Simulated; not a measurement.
# Sn3H8: single points with varied inputs

How do the results and run time of Sn3H8 respond when the settings are drawn wide?

The runs use an electronic-structure code, Gaussian basis; the settings change from run to run.

4 further runs of the same task are left out: 2 that didn't finish, 2 set aside as unsound or not needed. Runs told in other sessions of the task aren't counted.

## 1. The relaxed structure

An earlier PBE0-D4/def2-SVP relaxation fixed the geometry. Sn takes a core potential in def2 sets; no spin-orbit term is included.

11 atoms, charge 0, spin multiplicity 1.

Atoms are counted from 1 here; the program's logs count them from 0.

Bond lengths: Sn1–H2 1.714 Å, Sn1–H3 1.715 Å, Sn1–H4 1.714 Å, Sn1–Sn5 2.782 Å, Sn5–H6 1.717 Å, Sn5–H7 1.718 Å, Sn5–Sn8 2.781 Å, Sn8–H9 1.715 Å, Sn8–H10 1.714 Å, Sn8–H11 1.714 Å. Angles: H2–Sn1–H3 108.6°, H2–Sn1–H4 108.3°, H2–Sn1–Sn5 110.2°, H3–Sn1–H4 108.5°, H3–Sn1–Sn5 111.3°, H4–Sn1–Sn5 109.8°, Sn1–Sn5–H6 109.6°, Sn1–Sn5–H7 109.3°, Sn1–Sn5–Sn8 111.7°, H6–Sn5–H7 107.4°, H6–Sn5–Sn8 109.6°, H7–Sn5–Sn8 109.1°, Sn5–Sn8–H9 111.3°, Sn5–Sn8–H10 110.2°, Sn5–Sn8–H11 109.8°, H9–Sn8–H10 108.6°, H9–Sn8–H11 108.6°, H10–Sn8–H11 108.3°.

Coordinates:

```csv
atom,x (Å),y (Å),z (Å)
Sn1,-1.65826,0.34046,-1.61703
H2,-1.01725,-0.51518,-2.95717
H3,-3.36585,0.18074,-1.63175
H4,-1.26521,1.99924,-1.79865
Sn5,-0.57396,-0.63126,0.75328
H6,-0.69400,-2.34413,0.78087
H7,-1.48370,-0.03053,2.08046
Sn8,2.08611,0.12286,1.05487
H9,2.74410,-0.48194,2.51877
H10,3.02204,-0.47307,-0.25181
H11,2.20599,1.83280,1.06815
```

## 2. r2SCAN0/def2-SVP

This run has atoms shaken by 0.03 Å, D3(BJ) with three-body dispersion, the search for lower states set to off.

Input file in.yaml:

```yaml
crystal:
  periodic: [false, false, false]
  atoms:
    - {symbol: Sn, position_ang: [-1.696160, 0.323621, -1.646660]}
    - {symbol: H, position_ang: [-1.014014, -0.541602, -3.027646]}
    - {symbol: H, position_ang: [-3.361425, 0.205927, -1.588956]}
    - {symbol: H, position_ang: [-1.278855, 1.993777, -1.802874]}
    - {symbol: Sn, position_ang: [-0.610870, -0.607722, 0.776268]}
    - {symbol: H, position_ang: [-0.659098, -2.322151, 0.767068]}
    - {symbol: H, position_ang: [-1.528530, -0.031797, 2.077609]}
    - {symbol: Sn, position_ang: [2.092672, 0.102954, 1.024557]}
    - {symbol: H, position_ang: [2.696554, -0.506779, 2.451862]}
    - {symbol: H, position_ang: [3.019089, -0.518106, -0.276977]}
    - {symbol: H, position_ang: [2.214827, 1.841877, 1.050269]}
basis:
  gaussian: {orbitals: def2-SVP}
hamiltonian: {xc: {name: r2SCAN0}, dispersion: d3bjatm}
scf: {lower_state_search: off}
output: {forces: true}
```

On the command line:

```sh
$ dft run in.yaml --threads 4 --pin off --events-out ev --progress --plain --max-ram 3916MiB
```

The program printed, shortened:

```text
Functional definition: r2SCAN0
  name "r2SCAN0"
  cite "Bursch, Neugebauer, Ehlert & Grimme, J. Chem. Phys. 156, 134105 (2022) doi:10.1063/5.0086040"
  cite "Furness, Kaplan, Ning, Perdew & Sun, J. Phys. Chem. Lett. 11, 8208 (2020) doi:10.1021/acs.jpclett.0c02405"
  cite "Furness, Kaplan, Ning, Perdew & Sun, J. Phys. Chem. Lett. 11, 9248 (2020) doi:10.1021/acs.jpclett.0c03077"
  parent r2scan
[...]
1434 factors; integrals over basis functions are off by at most 4.5e-4 eV
[...]
mean field -17627.78899644 eV, -647.8092970745 hartree, gradient 7.9e-6 eV, S^2 0.000000; 0 other end points of the search recorded, 0 dependent functions left out
[...]
reference -17627.78900970 eV, -647.8092975619 hartree; 37, 37 occupied and 81, 81 virtual orbitals, 1434 factors
Total energy: -17627.88498176 eV, -647.8128244702 hartree
Atom 0 at    -1.696160     0.323621    -1.646660 Å, force     1.038623    -0.045906    -0.178917 eV/Å
Atom 1 at    -1.014014    -0.541602    -3.027646 Å, force    -0.364884     0.361951     0.614743 eV/Å
Atom 2 at    -3.361425     0.205927    -1.588956 Å, force    -0.529834    -0.086222    -0.107625 eV/Å
Atom 3 at    -1.278855     1.993777    -1.802874 Å, force    -0.074835    -0.271000    -0.032472 eV/Å
Atom 4 at    -0.610870    -0.607722     0.776268 Å, force     0.370954    -0.063246    -0.581858 eV/Å
Atom 5 at    -0.659098    -2.322151     0.767068 Å, force    -0.076888     0.051564     0.061984 eV/Å
Atom 6 at    -1.528530    -0.031797     2.077609 Å, force    -0.090810     0.055106     0.169959 eV/Å
Atom 7 at     2.092672     0.102954     1.024557 Å, force    -0.484339     0.618278    -0.531046 eV/Å
Atom 8 at     2.696554    -0.506779     2.451862 Å, force     0.273008    -0.202976     0.535669 eV/Å
Atom 9 at     3.019089    -0.518106    -0.276977 Å, force    -0.092463     0.074228     0.077405 eV/Å
Atom 10 at     2.214827     1.841877     1.050269 Å, force     0.031468    -0.491778    -0.027841 eV/Å
Dipole moment:    -0.033018    -0.020173     0.025196 e Å
Checks for a lower state left out: stability, starts, cluster_reference, orbital_swaps, neighbouring_geometries, increment
```

It took 2.9 s on 4 threads of Arm Neoverse V2, shared host.

Largest force 1.055 eV/Å, dipole 0.22 D.

## 3. B3LYP5/def2-TZVP

Options: charge +1, multiplicity 2, restricted open-shell orbitals, the search for lower states set to full.

Input file in.yaml:

```yaml
crystal:
  periodic: [false, false, false]
  atoms:
    - {symbol: Sn, position_ang: [-1.658263, 0.340464, -1.617030]}
    - {symbol: H, position_ang: [-1.017249, -0.515176, -2.957175]}
    - {symbol: H, position_ang: [-3.365846, 0.180738, -1.631750]}
    - {symbol: H, position_ang: [-1.265209, 1.999238, -1.798650]}
    - {symbol: Sn, position_ang: [-0.573964, -0.631257, 0.753275]}
    - {symbol: H, position_ang: [-0.693999, -2.344131, 0.780875]}
    - {symbol: H, position_ang: [-1.483699, -0.030526, 2.080462]}
    - {symbol: Sn, position_ang: [2.086108, 0.122862, 1.054872]}
    - {symbol: H, position_ang: [2.744102, -0.481940, 2.518773]}
    - {symbol: H, position_ang: [3.022039, -0.473066, -0.251809]}
    - {symbol: H, position_ang: [2.205990, 1.832802, 1.068146]}
basis:
  gaussian: {orbitals: def2-TZVP}
total_charge: 1
magnetization: {spin_polarized: false, initial_magnetization: 1}
hamiltonian: {xc: {name: B3LYP5}}
scf: {lower_state_search: full}
```

The command is unchanged.

The program printed, shortened:

```text
Functional definition: B3LYP5
  name "B3LYP5"
  cite "Stephens, Devlin, Chabalowski & Frisch, J. Phys. Chem. 98, 11623 (1994) doi:10.1021/j100096a001"
  cite "Becke, Phys. Rev. A 38, 3098 (1988) doi:10.1103/PhysRevA.38.3098"
  cite "Lee, Yang & Parr, Phys. Rev. B 37, 785 (1988) doi:10.1103/PhysRevB.37.785"
  cite "Vosko, Wilk & Nusair, Can. J. Phys. 58, 1200 (1980) doi:10.1139/p80-159"
[...]
1648 factors; their error is unknown
[...]
mean field -17614.28611493 eV, -647.3130753318 hartree, gradient 4.3e-5 eV, S^2 0.750000; 11 other end points of the search recorded, 0 dependent functions left out
reference -17614.28648506 eV, -647.3130889337 hartree; 37, 36 occupied and 161, 162 virtual orbitals, 1648 factors
Total energy: -17614.28648506 eV, -647.3130889337 hartree
```

Wall time 28 s (4 threads of Arm Neoverse V2, shared host); peak memory 1.1 GiB.

## 4. revPBE0/def2-mTZVP

This run has D3(BJ) with three-body dispersion, high accuracy.

in.yaml, as its differences from that of step 3:

```diff
@@ -15,6 +15,6 @@
 basis:
-  gaussian: {orbitals: def2-TZVP}
-total_charge: 1
-magnetization: {spin_polarized: false, initial_magnetization: 1}
-hamiltonian: {xc: {name: B3LYP5}}
-scf: {lower_state_search: full}
+  gaussian: {orbitals: def2-mTZVP}
+hamiltonian: {xc: {name: revPBE0}, dispersion: d3bjatm}
+accuracy: high
+scf: {omitted_lower_state_checks: [starts]}
+output: {forces: true}
```

The command is unchanged.

The program printed, shortened:

```text
Functional definition: revPBE0
  name "revPBE0"
  cite "Zhang & Yang, Phys. Rev. Lett. 80, 890 (1998) doi:10.1103/PhysRevLett.80.890"
  cite "Adamo & Barone, J. Chem. Phys. 110, 6158 (1999) doi:10.1063/1.478522"
  cite "Perdew, Burke & Ernzerhof, Phys. Rev. Lett. 77, 3865 (1996) doi:10.1103/PhysRevLett.77.3865"
[...]
3021 factors; integrals over basis functions are off by at most 2.3e-8 eV
[...]
mean field -17627.52198138 eV, -647.7994844521 hartree, gradient 4.3e-8 eV, S^2 0.000000; 0 other end points of the search recorded, 0 dependent functions left out
[...]
reference -17627.52198759 eV, -647.7994846804 hartree; 37, 37 occupied and 95, 95 virtual orbitals, 3021 factors
Total energy: -17628.01793544 eV, -647.8177104276 hartree
Atom 0 at    -1.658263     0.340464    -1.617030 Å, force     0.007633    -0.008519     0.015719 eV/Å
Atom 1 at    -1.017249    -0.515176    -2.957175 Å, force     0.002380    -0.001558    -0.010295 eV/Å
Atom 2 at    -3.365846     0.180738    -1.631750 Å, force    -0.001728    -0.001144    -0.004480 eV/Å
Atom 3 at    -1.265209     1.999238    -1.798650 Å, force    -0.003182     0.015705    -0.007453 eV/Å
Atom 4 at    -0.573964    -0.631257     0.753275 Å, force     0.007450     0.007601    -0.007474 eV/Å
Atom 5 at    -0.693999    -2.344131     0.780875 Å, force    -0.006657    -0.017161     0.004625 eV/Å
Atom 6 at    -1.483699    -0.030526     2.080462 Å, force    -0.010497     0.000894     0.016654 eV/Å
Atom 7 at     2.086108     0.122862     1.054872 Å, force    -0.020688    -0.005292    -0.000388 eV/Å
Atom 8 at     2.744102    -0.481940     2.518773 Å, force     0.003888    -0.000498     0.000081 eV/Å
Atom 9 at     3.022039    -0.473066    -0.251809 Å, force     0.012409    -0.004148    -0.008698 eV/Å
Atom 10 at     2.205990     1.832802     1.068146 Å, force     0.008993     0.014120     0.001711 eV/Å
Dipole moment:    -0.006818    -0.009401     0.007886 e Å
Checks for a lower state left out: starts
```

It took 9.5 s on 4 threads of Arm Neoverse V2, shared host; peak memory 0.73 GiB.

Largest force 0.021 eV/Å, dipole 0.07 D.

## 5. The runs in one table

```csv
level,charge,multiplicity,geometry,functions,energy (eV),time
r2SCAN0/def2-SVP,0,1,shaken,118,-17627.885,2.9 s
B3LYP5/def2-TZVP,1,2,relaxed,198,-17614.286,28 s
revPBE0/def2-mTZVP,0,1,relaxed,132,-17628.018,9.5 s
```

## 6. Outcome

| quantity | value |
| --- | --- |
| runs | 3 |
| quickest | r2SCAN0/def2-SVP, 2.9 s |
| slowest | B3LYP5/def2-TZVP, 28 s |

In words: The runs differ in state or geometry as well as level, so their energies can't be set against each other. B3LYP5/def2-TZVP took 10 times as long as r2SCAN0/def2-SVP. The jobs differ in tasks and options as well as level. At the PBE0-D4/def2-SVP geometry and in the same state, the sound runs without point charges leave forces up to 0.02 eV/Å (revPBE0/def2-mTZVP), against 1.1 eV/Å where the atoms were moved.
